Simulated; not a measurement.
# GaH7SSi2: a spread of methods and bases, part 2 of 2

Gaussian basis; the settings change from run to run. Earlier steps stand in the parts before.

## Step 9: B3LYP/aug-cc-pVDZ

This run has atoms shaken by 0.08 Å, the search for lower states set to full.

Contents of in.yaml:

```yaml
crystal:
  periodic: [false, false, false]
  atoms:
    - {symbol: Si, position_ang: [-1.428647, 1.068673, 0.000475]}
    - {symbol: Si, position_ang: [0.086658, -0.608359, 1.548259]}
    - {symbol: S, position_ang: [1.904267, -0.417119, 0.932202]}
    - {symbol: Ga, position_ang: [1.844807, -0.701047, -1.456660]}
    - {symbol: H, position_ang: [-2.136030, 0.143818, -1.094187]}
    - {symbol: H, position_ang: [-2.437866, 1.555754, 0.908832]}
    - {symbol: H, position_ang: [-0.479148, 1.975506, -0.630919]}
    - {symbol: H, position_ang: [-0.613746, -1.730805, 1.325814]}
    - {symbol: H, position_ang: [0.020832, 0.053226, 2.922195]}
    - {symbol: H, position_ang: [3.237898, -0.804975, -2.327161]}
    - {symbol: H, position_ang: [0.231597, -0.752339, -2.198151]}
basis:
  gaussian: {orbitals: aug-cc-pVDZ}
hamiltonian: {xc: {name: B3LYP}}
scf: {lower_state_search: full}
output: {forces: true}
```

Started as:

```console
$ dft run in.yaml --threads 4 --pin off --events-out ev --progress --plain --max-ram 10444MiB
```

The log of the run (excerpt; [...] marks lines left out):

```text
Functional definition: B3LYP
  name "B3LYP"
  cite "Stephens, Devlin, Chabalowski & Frisch, J. Phys. Chem. 98, 11623 (1994) doi:10.1021/j100096a001"
  cite "Becke, Phys. Rev. A 38, 3098 (1988) doi:10.1103/PhysRevA.38.3098"
  cite "Lee, Yang & Parr, Phys. Rev. B 37, 785 (1988) doi:10.1103/PhysRevB.37.785"
  cite "Vosko, Wilk & Nusair, Can. J. Phys. 58, 1200 (1980) doi:10.1139/p80-159"
[...]
1831 factors; integrals over basis functions are off by at most 6.7e-4 eV
[...]
mean field -79083.79718746 eV, -2906.2759417161 hartree, gradient 4.6e-5 eV, S^2 0.000000; 0 other end points of the search recorded, 0 dependent functions left out
[...]
reference -79083.79759688 eV, -2906.2759567620 hartree; 41, 41 occupied and 139, 139 virtual orbitals, 1831 factors
Total energy: -79083.79759688 eV, -2906.2759567620 hartree
Atom 0 at    -1.428647     1.068673     0.000475 Å, force     0.587299    -3.452865     0.142511 eV/Å
Atom 1 at     0.086658    -0.608359     1.548259 Å, force    -4.603863     4.803289     0.937997 eV/Å
Atom 2 at     1.904267    -0.417119     0.932202 Å, force     5.677328    -0.023651    -2.941950 eV/Å
Atom 3 at     1.844807    -0.701047    -1.456660 Å, force    -1.036676     0.040314    -0.251908 eV/Å
Atom 4 at    -2.136030     0.143818    -1.094187 Å, force     0.562310     1.006000     0.866955 eV/Å
Atom 5 at    -2.437866     1.555754     0.908832 Å, force    -0.711396     0.833729     0.339799 eV/Å
Atom 6 at    -0.479148     1.975506    -0.630919 Å, force     0.176085     0.713283    -0.282504 eV/Å
Atom 7 at    -0.613746    -1.730805     1.325814 Å, force    -1.600332    -3.369250    -0.098860 eV/Å
Atom 8 at     0.020832     0.053226     2.922195 Å, force    -0.073651    -0.645219    -0.314547 eV/Å
Atom 9 at     3.237898    -0.804975    -2.327161 Å, force    -0.740579     0.070768     0.705484 eV/Å
Atom 10 at     0.231597    -0.752339    -2.198151 Å, force     1.763475     0.023603     0.897022 eV/Å
Dipole moment:     0.163751    -0.143507    -0.231040 e Å
```

Wall time 2.4 s (4 threads of AMD EPYC 9R45, shared host); peak memory 0.67 GiB.

Largest force 6.719 eV/Å, dipole 1.52 D.

## Step 10: revPBE/cc-pVTZ

Set apart from the defaults: D4 dispersion.

Contents of in.yaml:

```yaml
crystal:
  periodic: [false, false, false]
  atoms:
    - {symbol: Si, position_ang: [-1.392124, 0.971898, 0.041430]}
    - {symbol: Si, position_ang: [-0.071225, -0.443481, 1.372905]}
    - {symbol: S, position_ang: [1.987484, -0.503831, 0.772142]}
    - {symbol: Ga, position_ang: [1.780333, -0.677682, -1.411617]}
    - {symbol: H, position_ang: [-2.120231, 0.217411, -1.011426]}
    - {symbol: H, position_ang: [-2.391773, 1.667247, 0.898169]}
    - {symbol: H, position_ang: [-0.527591, 1.993499, -0.610381]}
    - {symbol: H, position_ang: [-0.649719, -1.815326, 1.388250]}
    - {symbol: H, position_ang: [-0.063827, 0.059614, 2.772704]}
    - {symbol: H, position_ang: [3.114814, -0.785796, -2.208167]}
    - {symbol: H, position_ang: [0.333868, -0.683543, -2.004010]}
basis:
  gaussian: {orbitals: cc-pVTZ}
hamiltonian: {xc: {name: revPBE}, dispersion: d4}
output: {forces: true}
```

Same command.

The log of the run (excerpt; [...] marks lines left out):

```text
Functional definition: revPBE
  name "revPBE"
  cite "Zhang & Yang, Phys. Rev. Lett. 80, 890 (1998) doi:10.1103/PhysRevLett.80.890"
  cite "Perdew, Burke & Ernzerhof, Phys. Rev. Lett. 77, 3865 (1996) doi:10.1103/PhysRevLett.77.3865"
[...]
1601 factors; their error is unknown
[...]
mean field -79076.67223775 eV, -2906.0141046438 hartree, gradient 1.8e-5 eV, S^2 0.000000; 0 other end points of the search recorded, 0 dependent functions left out
[...]
reference -79076.67230348 eV, -2906.0141070595 hartree; 41, 41 occupied and 202, 202 virtual orbitals, 1601 factors
Total energy: -79077.49077222 eV, -2906.0441852306 hartree
Atom 0 at    -1.392124     0.971898     0.041430 Å, force     0.042600    -0.049410     0.025832 eV/Å
Atom 1 at    -0.071225    -0.443481     1.372905 Å, force    -0.220604     0.049964    -0.008198 eV/Å
Atom 2 at     1.987484    -0.503831     0.772142 Å, force     0.425699     0.011912     0.208877 eV/Å
Atom 3 at     1.780333    -0.677682    -1.411617 Å, force    -0.043856    -0.016818    -0.238360 eV/Å
Atom 4 at    -2.120231     0.217411    -1.011426 Å, force    -0.107429    -0.103522    -0.151855 eV/Å
Atom 5 at    -2.391773     1.667247     0.898169 Å, force    -0.154884     0.108460     0.127067 eV/Å
Atom 6 at    -0.527591     1.993499    -0.610381 Å, force     0.122089     0.142153    -0.090636 eV/Å
Atom 7 at    -0.649719    -1.815326     1.388250 Å, force    -0.085048    -0.204529     0.007308 eV/Å
Atom 8 at    -0.063827     0.059614     2.772704 Å, force     0.001433     0.072112     0.214344 eV/Å
Atom 9 at     3.114814    -0.785796    -2.208167 Å, force     0.132383    -0.009110    -0.060412 eV/Å
Atom 10 at     0.333868    -0.683543    -2.004010 Å, force    -0.112384    -0.001212    -0.033968 eV/Å
Dipole moment:    -0.110044    -0.022195    -0.170848 e Å
```

Run time: 1.1 s. Hardware: 4 threads of AMD EPYC 9R45, shared host.

Largest force 0.474 eV/Å, dipole 0.98 D.

## Step 11: All runs side by side

```
              level  charge  multiplicity  geometry  functions  energy (eV)    time
       SVWN5/6-31G*       1             2   relaxed        106   -79351.229   1.1 s
 B97M-V/aug-pcseg-2       1             2    shaken        370   -79058.807    25 s
B3LYP5/x2c-TZVPPall       0             1   relaxed        272   -79659.591   2.4 s
   BLYP/def2-mTZVPP       1             2    shaken        152   -79076.054   4.5 s
        SVWN5/6-31G       0             1    shaken         82   -78884.545  0.65 s
    HF/ANO-RCC-VTZP       0             1   relaxed        243   -79567.815     8 s
 revPBE0/cc-pVTZ-DK       0             1   relaxed        243   -79657.159   1.4 s
  B3LYP/aug-cc-pVDZ       0             1    shaken        180   -79083.798   2.4 s
     revPBE/cc-pVTZ       0             1   relaxed        243   -79077.491   1.1 s
```

## Step 12: Outcome

What follows sums up all 2 parts.

| quantity | value |
| --- | --- |
| runs | 9 |
| quickest | SVWN5/6-31G, 0.65 s |
| slowest | B97M-V/aug-pcseg-2, 25 s |
| spread of total energies, same state and geometry | 582.1 eV |
| dipole, same state and geometry | 0.98 to 1.41 D |

What this shows: B97M-V/aug-pcseg-2 took 38 times as long as SVWN5/6-31G. The jobs differ in tasks and options as well as level. The totals spread over 582 eV; they can't be compared across methods or bases. Some of these runs are scalar-relativistic and others not, which shifts the totals of all-electron atoms past neon by several eV an atom and more; core potentials, where a basis has them, take the core out of the total altogether. At the PBE0-D4/def2-TZVP geometry and in the same state, the sound runs without point charges leave forces up to 0.60 eV/Å (HF/ANO-RCC-VTZP), against 6.7 eV/Å where the atoms were moved. At that geometry and state the dipole changes by 43 % between the lowest and highest value.
